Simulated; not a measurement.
# GaPO4: relaxation and properties, part 2 of 4

This session takes GaPO4 and sets out to relax cell and atoms and compute bands, density of states and charges.

DFT PBE, scalar-relativistic, plane waves, PAW. Earlier steps stand in the parts before.

**3. Rough relaxation on the coarse mesh**

File input.yaml:

```yaml
crystal:
  lattice:
    - [4.899, 0.0, 0.0]
    - [-2.4495, 4.2426584531, 0.0]
    - [0.0, 0.0, 11.034]
  atoms:
    - { symbol: Ga, position: [0.4565, 0.0, 0.3333333333] }
    - { symbol: Ga, position: [0.0, 0.4565, 0.6666666667] }
    - { symbol: Ga, position: [0.5435, 0.5435, 0.0] }
    - { symbol: P, position: [0.4558, 0.0, 0.8333333333] }
    - { symbol: P, position: [0.0, 0.4558, 0.1666666667] }
    - { symbol: P, position: [0.5442, 0.5442, 0.5] }
    - { symbol: O, position: [0.4069, 0.3169, 0.3928] }
    - { symbol: O, position: [0.6831, 0.09, 0.7261333333] }
    - { symbol: O, position: [0.91, 0.5931, 0.0594666667] }
    - { symbol: O, position: [0.3169, 0.4069, 0.6072] }
    - { symbol: O, position: [0.09, 0.6831, 0.2738666667] }
    - { symbol: O, position: [0.5931, 0.91, 0.9405333333] }
    - { symbol: O, position: [0.4087, 0.2714, 0.8723] }
    - { symbol: O, position: [0.7286, 0.1373, 0.2056333333] }
    - { symbol: O, position: [0.8627, 0.5913, 0.5389666667] }
    - { symbol: O, position: [0.2714, 0.4087, 0.1277] }
    - { symbol: O, position: [0.1373, 0.7286, 0.7943666667] }
    - { symbol: O, position: [0.5913, 0.8627, 0.4610333333] }
basis:
  ecutwfc: 420
kpoints:
  mp_grid: { grid: [6, 6, 2] }
hamiltonian:
  xc: pbe
scf:
  occupations: { method: gaussian, width: 0.1 }
output:
  forces: true
  stress: true
  eigenvalues: true
relax:
  adjacent_minimum: "off"
  f_tol: 0.05
  max_steps: 80
  cell: { stress_tol: 0.5 }
```

The run is started by

```sh
> dft run input.yaml --threads 4 --pin off --max-ram 10240MiB --backend cpu --events-out ev --progress --plain --runs-dir out
```

Standard output:

```text
Warning: RAYON_NUM_THREADS=4 ignored (pool sized by the plan → 4); use --threads N
Engine: dft, aarch64-unknown-linux-gnu
Pseudopotentials: kind: paw
Pseudopotential: Ga, paw, valence charge 13, recommended cutoff 420 eV (normal), Ga.paw
Pseudopotential: P, paw, valence charge 5, recommended cutoff 420 eV (normal), P.paw
Pseudopotential: O, paw, valence charge 6, recommended cutoff 420 eV (normal), O.paw
Functional definition: PBE
  parameter kappa = 0.804
  parameter beta = 0.06672455060314922
  exchange = pbe_x(kappa = kappa, mu = beta*pi^2/3)
  correlation = pbe_c(beta = beta)
Crystal: 18 atoms, lattice volume = 229.339 Å³
Basis set: ecut = 420 eV, 4495 PW (Γ), exchange–correlation on 72×72×150 points (8 copies of the dense FFT grid, shifted against one another)
Bands: 81, of which v1, the nominal top of the filled ones, is band 63 counted from 1 (62 counted from 0)
Symmetry: 6 space group operations
Space group: P3121 (ITA 152), of the structure as read, at distance tolerance 6.1e-5 Å
k-points: 14 of 72 (time reversal used)
Non-local potential: Ga, projectors of the file, l = 0: 2, l = 1: 2, l = 2: 3, l = 3: 1
Non-local potential: P, projectors of the file, l = 0: 2, l = 1: 2, l = 2: 2
Non-local potential: O, projectors of the file, l = 0: 2, l = 1: 2, l = 2: 1
PAW form: soft (Blöchl's): semilocal exchange-correlation on the pseudo side does not see the compensation charge
PAW one-centre angular grid: Ga, 590 points (default); XC on 64 Gauss nodes
PAW one-centre angular grid: P, 110 points (default); XC on 64 Gauss nodes
PAW one-centre angular grid: O, 110 points (default); XC on 64 Gauss nodes
Initial density: superposition of atomic densities (neutral atoms: chi_scale 0, normalization atom), corrected by the library's trained network
Initial wavefunctions: pseudopotential atomic-orbital guess
Functional: x = pbe(κ = 0.804, μ = 0.2195149727645171), c = pbe(β = 0.06672455060314922)
SCF iter   1: F=—  HF=-20433.085858 eV  |F-HF|=—  |Δ(HF+E_count)|=         —  Δρ=1.35e-3  dr2=1.68e-3  ethr=1.77e-3  ⟨swp⟩=6.8  Hψ=5686  notcnv=0  defer=49
preconditioner: auto → Resta (q_TF=auto, 2.469 Å⁻¹)  ε∞=3.4  [insulator: Δε(μ)=4.842 eV  Ē_g=17.824 eV  σ=0.100 eV  W_gap=1.00  n_scr=50 (ndim 8)  ℏωp=27.5 eV  f_vac=0.151  D(μ)=0.00/eV (n_scr^D=0)  ε∞_Penn≈3.4]
SCF iter   2: F=—  HF=-20433.089342 eV  |F-HF|=—  |Δ(HF+E_count)|=   3.48e-3  Δρ=7.14e-4  dr2=3.72e-4  ethr=1.33e-6  ⟨swp⟩=2.6  Hψ=2269  notcnv=0  defer=70
SCF iter   3: F=—  HF=-20433.090712 eV  |F-HF|=—  |Δ(HF+E_count)|=   1.37e-3  Δρ=2.71e-4  dr2=9.68e-5  ethr=2.95e-7  ⟨swp⟩=2.0  Hψ=1874  notcnv=0  defer=70
SCF iter   4: F=—  HF=-20433.090746 eV  |F-HF|=—  |Δ(HF+E_count)|=   3.39e-5  Δρ=6.02e-5  dr2=5.06e-6  ethr=7.68e-8  ⟨swp⟩=2.1  Hψ=1738  notcnv=0  defer=70
SCF iter   5: F=—  HF=-20433.090753 eV  |F-HF|=—  |Δ(HF+E_count)|=   6.58e-6  Δρ=2.08e-5  dr2=7.71e-7  ethr=4.02e-9  ⟨swp⟩=2.0  Hψ=1789  notcnv=0  defer=70
SCF iter   6: F=—  HF=-20433.090754 eV  |F-HF|=—  |Δ(HF+E_count)|=   1.26e-6  Δρ=1.11e-5  dr2=1.96e-7  ethr=6.12e-10  ⟨swp⟩=2.0  Hψ=1678  notcnv=0  defer=70
SCF iter   7: F=-20433.090754 eV  HF=-20433.090754 eV  |F-HF|=1.00e-8  |Δ(HF+E_count)|=   6.07e-8  Δρ=2.79e-6  dr2=1.43e-8  ethr=7.94e-11  ⟨swp⟩=13.8  Hψ=5715  notcnv=0
SCF 1 converged in 7 iterations: F = -20433.090754 eV  dr2 = 1.43e-8
relax step   1: F+E_penalty+E_count = -20433.09075428 eV  Δ(F+E_penalty+E_count) = +0.000e0 eV  max|allowed force component| = 9.099e-1 eV/Å  Δτ_max = 0.0000 Å  P = +8.734 GPa  Ω = 229.339 Å³  (7 SCF iters, dr2 threshold 1.00e-7 eV, accepted)
Crystal: 18 atoms, lattice volume = 236.840 Å³
Basis set: ecut = 420 eV, 4615 PW (Γ), exchange–correlation on 72×72×150 points (8 copies of the dense FFT grid, shifted against one another)
Initial density: handed on by an earlier stage of this run
Initial wavefunctions: those handed on with the density
iter 1 solved again at ethr=4.77e-5 eV; its pass at ethr=3.10e-3 eV (dr2=6.01e-2 eV) is discarded
SCF iter   1: F=—  HF=-20433.306649 eV  |F-HF|=—  |Δ(HF+E_count)|=         —  Δρ=5.88e-3  dr2=6.01e-2  ethr=4.77e-5  ⟨swp⟩=4.0  Hψ=5405  notcnv=0  defer=1
preconditioner: auto → Resta (q_TF=auto, 2.456 Å⁻¹)  ε∞=3.4  [insulator: Δε(μ)=4.596 eV  Ē_g=17.546 eV  σ=0.100 eV  W_gap=1.00  n_scr=50 (ndim 8)  ℏωp=27.1 eV  f_vac=0.171  D(μ)=0.00/eV (n_scr^D=0)  ε∞_Penn≈3.4]
SCF iter   2: F=—  HF=-20433.290507 eV  |F-HF|=—  |Δ(HF+E_count)|=   1.61e-2  Δρ=2.41e-3  dr2=7.89e-3  ethr=4.77e-5  ⟨swp⟩=2.0  Hψ=1815  notcnv=0
SCF iter   3: F=—  HF=-20433.289392 eV  |F-HF|=—  |Δ(HF+E_count)|=   1.11e-3  Δρ=9.84e-4  dr2=1.90e-3  ethr=6.26e-6  ⟨swp⟩=2.1  Hψ=1767  notcnv=0
SCF iter   4: F=—  HF=-20433.289405 eV  |F-HF|=—  |Δ(HF+E_count)|=   1.33e-5  Δρ=2.08e-4  dr2=7.86e-5  ethr=1.51e-6  ⟨swp⟩=2.7  Hψ=2186  notcnv=0
SCF iter   5: F=—  HF=-20433.289328 eV  |F-HF|=—  |Δ(HF+E_count)|=   7.68e-5  Δρ=9.06e-5  dr2=1.57e-5  ethr=6.24e-8  ⟨swp⟩=2.0  Hψ=2004  notcnv=0
SCF iter   6: F=-20433.289329 eV  HF=-20433.289327 eV  |F-HF|=2.36e-6  |Δ(HF+E_count)|=   1.58e-6  Δρ=2.62e-5  dr2=1.51e-6  ethr=1.43e-9  ⟨swp⟩=13.4  Hψ=7572  notcnv=0
SCF 2 converged in 6 iterations: F = -20433.289329 eV  dr2 = 1.51e-6
relax step   2: F+E_penalty+E_count = -20433.28932924 eV  Δ(F+E_penalty+E_count) = -1.986e-1 eV  max|allowed force component| = 5.229e-1 eV/Å  Δτ_max = 0.0168 Å  P = +3.909 GPa  Ω = 236.840 Å³  energy of the carried Pulay correction = -2.979e-2 eV  (6 SCF iters, dr2 threshold 1.80e-6 eV, accepted)
Crystal: 18 atoms, lattice volume = 242.574 Å³
Basis set: ecut = 420 eV, 4759 PW (Γ), exchange–correlation on 72×72×150 points (8 copies of the dense FFT grid, shifted against one another)
iter 1 solved again at ethr=3.18e-5 eV; its pass at ethr=3.10e-3 eV (dr2=4.00e-2 eV) is discarded
SCF iter   1: F=—  HF=-20433.344301 eV  |F-HF|=—  |Δ(HF+E_count)|=         —  Δρ=4.80e-3  dr2=3.95e-2  ethr=3.18e-5  ⟨swp⟩=4.1  Hψ=4685  notcnv=0
preconditioner: auto → Resta (q_TF=auto, 2.446 Å⁻¹)  ε∞=3.4  [insulator: Δε(μ)=4.436 eV  Ē_g=17.382 eV  σ=0.100 eV  W_gap=1.00  n_scr=50 (ndim 8)  ℏωp=26.8 eV  f_vac=0.179  D(μ)=0.00/eV (n_scr^D=0)  ε∞_Penn≈3.4]
SCF iter   2: F=—  HF=-20433.333549 eV  |F-HF|=—  |Δ(HF+E_count)|=   1.08e-2  Δρ=1.96e-3  dr2=5.27e-3  ethr=3.14e-5  ⟨swp⟩=2.1  Hψ=1855  notcnv=0
SCF iter   3: F=—  HF=-20433.332739 eV  |F-HF|=—  |Δ(HF+E_count)|=   8.09e-4  Δρ=7.59e-4  dr2=1.15e-3  ethr=4.18e-6  ⟨swp⟩=2.0  Hψ=1925  notcnv=0
SCF iter   4: F=—  HF=-20433.332488 eV  |F-HF|=—  |Δ(HF+E_count)|=   2.52e-4  Δρ=1.62e-4  dr2=5.65e-5  ethr=9.13e-7  ⟨swp⟩=2.6  Hψ=1956  notcnv=0
SCF iter   5: F=—  HF=-20433.332535 eV  |F-HF|=—  |Δ(HF+E_count)|=   4.72e-5  Δρ=4.99e-5  dr2=5.41e-6  ethr=4.48e-8  ⟨swp⟩=2.0  Hψ=1963  notcnv=0
SCF iter   6: F=-20433.332536 eV  HF=-20433.332536 eV  |F-HF|=1.93e-7  |Δ(HF+E_count)|=   7.75e-7  Δρ=2.80e-5  dr2=1.42e-6  ethr=1.43e-9  ⟨swp⟩=13.9  Hψ=7033  notcnv=0
SCF 3 converged in 6 iterations: F = -20433.332536 eV  dr2 = 1.42e-6
relax step   3: F+E_penalty+E_count = -20433.33253573 eV  Δ(F+E_penalty+E_count) = -4.321e-2 eV  max|allowed force component| = 1.337e-1 eV/Å  Δτ_max = 0.0114 Å  P = +0.266 GPa  Ω = 242.574 Å³  energy of the carried Pulay correction = -5.193e-2 eV  (6 SCF iters, dr2 threshold 1.80e-6 eV, accepted)
[... 8 lines left out ...]
relax step   4: F+E_penalty+E_count = -20433.33325330 eV  Δ(F+E_penalty+E_count) = -7.176e-4 eV  max|allowed force component| = 8.265e-2 eV/Å  Δτ_max = 0.0016 Å  P = +0.031 GPa  Ω = 242.719 Å³  energy of the carried Pulay correction = -5.248e-2 eV  (4 SCF iters, dr2 threshold 1.12e-6 eV, accepted)
[... 10 lines left out ...]
relax step   5: F+E_penalty+E_count = -20433.33747843 eV  Δ(F+E_penalty+E_count) = -4.225e-3 eV  max|allowed force component| = 1.434e-2 eV/Å  Δτ_max = 0.0081 Å  P = +0.011 GPa  Ω = 241.972 Å³  energy of the carried Pulay correction = -4.963e-2 eV  (5 SCF iters, dr2 threshold 4.27e-7 eV, accepted)
Basis set: ecut = 420 eV, 4735 PW (Γ), exchange–correlation on 72×72×160 points (8 copies of the dense FFT grid, shifted against one another)
Initial wavefunctions: pseudopotential atomic-orbital guess (no wavefunctions were taken with the density)
iter 1 solved again at ethr=1.25e-7 eV; its pass at ethr=3.10e-3 eV (dr2=1.57e-4 eV) is discarded
SCF iter   1: F=—  HF=-20433.390406 eV  |F-HF|=—  |Δ(HF+E_count)|=         —  Δρ=7.14e-4  dr2=1.34e-4  ethr=1.25e-7  ⟨swp⟩=3.9  Hψ=9319  notcnv=0
preconditioner: auto → Resta (q_TF=auto, 2.447 Å⁻¹)  ε∞=3.4  [insulator: Δε(μ)=4.447 eV  Ē_g=17.405 eV  σ=0.100 eV  W_gap=1.00  n_scr=50 (ndim 8)  ℏωp=26.8 eV  f_vac=0.169  D(μ)=0.00/eV (n_scr^D=0)  ε∞_Penn≈3.4]
SCF iter   2: F=—  HF=-20433.401732 eV  |F-HF|=—  |Δ(HF+E_count)|=   1.13e-2  Δρ=3.44e-4  dr2=3.36e-5  ethr=1.06e-7  ⟨swp⟩=2.0  Hψ=1976  notcnv=0
SCF iter   3: F=—  HF=-20433.405195 eV  |F-HF|=—  |Δ(HF+E_count)|=   3.46e-3  Δρ=1.29e-4  dr2=3.61e-6  ethr=2.67e-8  ⟨swp⟩=2.1  Hψ=1710  notcnv=0
SCF iter   4: F=—  HF=-20433.405584 eV  |F-HF|=—  |Δ(HF+E_count)|=   3.89e-4  Δρ=7.80e-6  dr2=7.27e-8  ethr=2.87e-9  ⟨swp⟩=2.0  Hψ=2049  notcnv=0
SCF iter   5: F=-20433.405584 eV  HF=-20433.405584 eV  |F-HF|=1.12e-7  |Δ(HF+E_count)|=   6.64e-8  Δρ=2.82e-6  dr2=8.87e-9  ethr=1.43e-11  ⟨swp⟩=8.4  Hψ=5116  notcnv=0
SCF 6 converged in 5 iterations: F = -20433.405584 eV  dr2 = 8.87e-9
relax step   6: F+E_penalty+E_count = -20433.40558439 eV  Δ(F+E_penalty+E_count) = -6.811e-2 eV  max|allowed force component| = 1.586e-2 eV/Å  Δτ_max = 0.0000 Å  P = +0.483 GPa  Ω = 241.972 Å³  stress off target by 4.94e-1 GPa  SCF on the basis re-selected at this cell (its energy is not comparable with the rows above)  (5 SCF iters)
basis re-selected at this cell: Δ(F+E_penalty+E_count) = -6.811e-2 eV, ΔP = +0.472 GPa vs the last step (what re-selecting the basis moved, of the pressure what is left beyond the Pulay correction that the steps carried, after the strain that the cell walked since its last selection, with what the two solves' SCF thresholds leave and, on support functions, any second-order correction that the steps lacked; it is no measure of the basis error at this ecutwfc). The dense FFT grid was sized anew with the basis: this SCF ran on 36×36×80 points, the steps before it on 36×36×75, so part of this shift can come from that change (see relax.cell in the input reference). This SCF's stress stands 4.94e-1 GPa from its target on what of the cell is left free (relax.cell.stress_tol is 5.00e-1 GPa) and its largest allowed force component is 1.59e-2 eV/Å (relax.f_tol is 5.00e-2 eV/Å): within both
SCF converged after 5 iterations
Free energy (F): -20433.405584 eV
Harris-Foulkes:  -20433.405584 eV  (|F-HF|=1.12e-7)
Internal energy: -20433.405584 eV  (E = F + TS)
E sigma→0 (E₀):  -20433.405584 eV
Fermi energy:    5.061475 eV
--- Per-component energies (eV) ---
  E_band       = -676.129072
  E_kinetic    = 2702.289910
  E_local      = -12818.190540  (includes V_loc(G=0)·N_el)
  E_nonlocal   = 1968.473392
  E_hartree    = 5348.499749
  E_xc         = -1274.186197
  E_vxc        = -1483.264612  (∫ρ·V_xc dr)
  E_paw        = -9607.321886  (= ΣΔE_a)
  E_vpaw       = -1742.468190  (= ΣTr[D̂ρ^β])
  E_aug_tail   = 0.029559  (compensation charges beyond the density's cutoff)
  E_ewald      = -6752.999573
  E_smearing   = -0.000000  (= −TS)
  E_closure    = 0.000000  (closes the sum)
  Σ components = -20433.405584   (vs F -20433.405584, Δ=0.00e0)
--- Forces (eV/Å), atoms counted from 1 ---
  atom   1  Ga     0.00234330    -0.00000000     0.00000000
  atom   2  Ga    -0.00117165     0.00202936     0.00000000
  atom   3  Ga    -0.00117165    -0.00202936    -0.00000000
  atom   4  P      0.00648603     0.00000000    -0.00000000
  atom   5  P     -0.00324302     0.00561707     0.00000000
  atom   6  P     -0.00324302    -0.00561707     0.00000000
  atom   7  O     -0.00389850     0.00476843     0.00237736
  atom   8  O     -0.00218033    -0.00576041     0.00237736
  atom   9  O      0.00607883     0.00099198     0.00237736
  atom  10  O      0.00607883    -0.00099198    -0.00237736
  atom  11  O     -0.00389850    -0.00476843    -0.00237736
  atom  12  O     -0.00218033     0.00576041    -0.00237736
  atom  13  O     -0.00631694     0.01467214     0.00691694
  atom  14  O     -0.00954798    -0.01280670     0.00691694
  atom  15  O      0.01586492    -0.00186544     0.00691694
  atom  16  O      0.01586492     0.00186544    -0.00691694
  atom  17  O     -0.00631694    -0.01467214    -0.00691694
  atom  18  O     -0.00954798     0.01280670    -0.00691694
  max |Σ_I F_I| component: 6.59e-17 eV/Å
--- Stress (GPa, compression-positive) ---
        0.494034      -0.000000      -0.000000
       -0.000000       0.494034      -0.000000
       -0.000000      -0.000000       0.461692
  P = ⅓ Tr σ = 0.4833 GPa (4.833 kbar)
--- Band table (eV; the first three rows and the last of 14) ---
  k-point 0: bands = ["-17.3274", "-17.1507", "-17.1507", "-15.0231", "-15.0231", "-14.8252", "-14.7941", "-14.7941", "-14.7748", "-14.7480", "-14.7480", "-14.7066", "-9.9257", "-9.9257", "-9.7727", "-9.7637", "-9.7637", "-9.7504", "-9.7492", "-9.7492", "-9.7464", "-9.7444", "-9.7444", "-9.7055", "-9.6939", "-9.6558", "-9.6558", "-6.3806", "-5.2957", "-5.2957", "-3.2923", "-3.2923", "-2.5688", "-2.4509", "-2.4509", "-2.1851", "-2.1851", "-2.1748", "-1.8437", "0.0428", "0.0428", "0.2206", "0.2206", "0.3412", "0.4725", "0.5762", "0.9002", "0.9002", "1.1561", "1.1561", "1.4334", "1.5659", "1.6486", "1.6486", "1.8055", "1.9576", "1.9619", "1.9619", "2.4072", "2.4072", "2.7010", "2.7255", "2.7255", "7.2837", "8.9393", "8.9393", "11.2515", "11.2515", "11.6802", "12.0199", "12.0199", "12.1751", "12.1751", "12.9803", "13.2239", "13.5877", "13.6776", "13.6776", "13.8812", "13.8812", "14.0741"]
  k-point 1: bands = ["-17.2720", "-17.2720", "-17.0833", "-15.1002", "-14.8855", "-14.8855", "-14.7975", "-14.7822", "-14.7822", "-14.7627", "-14.7213", "-14.7213", "-9.9848", "-9.7937", "-9.7937", "-9.7698", "-9.7698", "-9.7604", "-9.7505", "-9.7505", "-9.7476", "-9.7459", "-9.7399", "-9.7399", "-9.6786", "-9.6786", "-9.6457", "-6.0737", "-6.0737", "-4.5233", "-3.9706", "-2.7577", "-2.7577", "-2.4817", "-2.3082", "-2.2727", "-2.2727", "-1.9620", "-1.9620", "-0.1947", "0.0705", "0.3270", "0.3270", "0.4154", "0.4154", "0.7767", "0.7767", "0.9229", "1.1750", "1.1750", "1.4845", "1.5249", "1.5249", "1.5332", "1.8939", "1.8939", "1.9827", "2.0868", "2.0868", "2.6550", "2.6862", "2.6862", "2.7421", "7.8267", "7.8267", "9.6053", "11.0634", "11.4881", "11.6784", "11.6784", "11.7382", "12.7363", "12.7363", "12.8560", "12.8560", "13.3464", "13.3464", "13.8268", "13.9235", "13.9235", "13.9849"]
  k-point 2: bands = ["-17.2900", "-17.1382", "-17.1297", "-15.0304", "-15.0112", "-14.8329", "-14.8197", "-14.8073", "-14.7891", "-14.7833", "-14.7556", "-14.7217", "-9.9515", "-9.9291", "-9.7982", "-9.7713", "-9.7683", "-9.7625", "-9.7571", "-9.7525", "-9.7480", "-9.7400", "-9.7373", "-9.7102", "-9.6967", "-9.6767", "-9.6602", "-6.1595", "-5.3079", "-5.1100", "-3.4832", "-3.3059", "-2.5241", "-2.4192", "-2.3590", "-2.2970", "-2.1788", "-2.0681", "-1.8389", "-0.0750", "-0.0117", "0.0970", "0.1774", "0.3600", "0.4469", "0.5996", "0.8999", "0.9271", "1.1223", "1.1793", "1.3349", "1.4608", "1.5111", "1.5723", "1.8892", "2.0449", "2.0788", "2.1101", "2.3717", "2.4165", "2.6791", "2.7166", "2.7663", "7.6705", "8.9812", "9.1003", "11.1670", "11.2884", "11.6376", "11.8800", "11.9223", "12.2173", "12.3103", "12.8897", "13.1795", "13.5106", "13.5430", "13.6558", "13.8081", "14.0047", "14.0962"]
  k-point 13: bands = ["-17.1050", "-17.0933", "-17.0933", "-15.0709", "-14.9889", "-14.9889", "-14.8596", "-14.8596", "-14.8046", "-14.8046", "-14.8032", "-14.7893", "-10.0190", "-9.9564", "-9.9564", "-9.7791", "-9.7791", "-9.7623", "-9.7556", "-9.7556", "-9.7554", "-9.7486", "-9.7377", "-9.7377", "-9.7039", "-9.7039", "-9.6620", "-5.1798", "-5.1798", "-4.3331", "-3.9791", "-3.5178", "-3.5178", "-2.2860", "-2.2008", "-2.0694", "-2.0694", "-1.7446", "-1.7446", "-0.1195", "-0.1195", "-0.0732", "0.1272", "0.1272", "0.2675", "0.6484", "0.6484", "0.7444", "0.9841", "1.0928", "1.0928", "1.3338", "1.3338", "1.4666", "2.0644", "2.0644", "2.3152", "2.4462", "2.5570", "2.5570", "2.7033", "2.7418", "2.7418", "9.1453", "9.1453", "9.5002", "11.2411", "11.2411", "11.3638", "11.7399", "12.4026", "12.4026", "12.4135", "12.6571", "12.6571", "13.0390", "13.3551", "13.4542", "13.4542", "13.7192", "13.7192"]
--- Relaxed structure (5 steps of the walk, 5 accepted, 1 SCFs on fresh bases) ---
  F+E_penalty+E_count = -20433.40558439 eV   max|allowed force component| = 1.586e-2 eV/Å   (the final SCF, on the basis selected at the relaxed cell)
  cell:  # Å, volume = 241.9718 Å³
    - [4.988202053690165, 8.723975258559889e-34, -6.507293673876881e-18]
    - [-2.4941010268450823, 4.31990969770539, 2.8706308365232867e-18]
    - [-1.4656354031005447e-17, -9.961203795400947e-19, 11.22912864002204]
  atoms:
    - { symbol: Ga, position: [0.45962459940727074, 2.2715362904662873e-20, 0.3333333333333333] }
    - { symbol: Ga, position: [-2.5719910361717734e-17, 0.4596245994072707, 0.6666666666666666] }
    - { symbol: Ga, position: [0.5403754005927293, 0.5403754005927293, 4.6911791479933263e-20] }
    - { symbol: P, position: [0.4607950687138188, 2.2715362904662903e-20, 0.8333333333333334] }
    - { symbol: P, position: [-2.7246659302151117e-17, 0.46079506871381876, 0.16666666666666666] }
    - { symbol: P, position: [0.5392049312861813, 0.5392049312861813, 0.49999999999999994] }
    - { symbol: O, position: [0.4065849842390378, 0.31352472377728885, 0.39315301991594337] }
    - { symbol: O, position: [0.6864752762227112, 0.09306026046174903, 0.7264863532492765] }
    - { symbol: O, position: [0.9069397395382511, 0.5934150157609621, 0.059819686582609916] }
    - { symbol: O, position: [0.3135247237772889, 0.4065849842390379, 0.6068469800840566] }
    - { symbol: O, position: [0.09306026046174892, 0.686475276222711, 0.2735136467507234] }
    - { symbol: O, position: [0.5934150157609621, 0.9069397395382511, 0.9401803134173902] }
    - { symbol: O, position: [0.4110733520302808, 0.26944484503687105, 0.8727878130784393] }
    - { symbol: O, position: [0.730555154963129, 0.14162850699340976, 0.20612114641177268] }
    - { symbol: O, position: [0.8583714930065902, 0.5889266479697193, 0.5394544797451059] }
    - { symbol: O, position: [0.269444845036871, 0.4110733520302807, 0.1272121869215607] }
    - { symbol: O, position: [0.14162850699340976, 0.7305551549631291, 0.7938788535882273] }
    - { symbol: O, position: [0.5889266479697193, 0.8583714930065902, 0.4605455202548941] }
```

Run time: 40 s. Hardware: 4 threads of Arm Neoverse V2, shared host; peak memory 0.82 GiB.

Relaxation path:

```
step  E - E(step 1) (eV/cell)  largest force component (eV/Å)  pressure (GPa)  volume (Å³)
   1                   0.0000                          0.9099            8.73       229.34
   2                  -0.1986                          0.5229            3.91       236.84
   3                  -0.2418                          0.1337            0.27       242.57
   4                  -0.2425                          0.0826            0.03       242.72
   5                  -0.2467                          0.0143            0.01       241.97
   6                  -0.3148                          0.0159            0.48       241.97
```

Step 1 is the start. Step 6 repeats the geometry before it on a plane-wave basis chosen anew for that cell, so its energy need not be comparable with the rows above.

|  | before | after | change |
| --- | --- | --- | --- |
| a (Å) | 4.899 | 4.988 | +1.8 % |
| b (Å) | 4.899 | 4.988 | +1.8 % |
| c (Å) | 11.034 | 11.229 | +1.8 % |
| volume (Å³/atom) | 12.74 | 13.44 | +5.5 % |
| shortest distance (Å) | 1.521 | 1.548 | +1.8 % |
| space group (0.01 Å) | P3_121 | P3_121 | same |

Forces and stress were held to the start's 6 operations: a distortion of lower symmetry was not tested.

(Continued in part 3 of 4.)
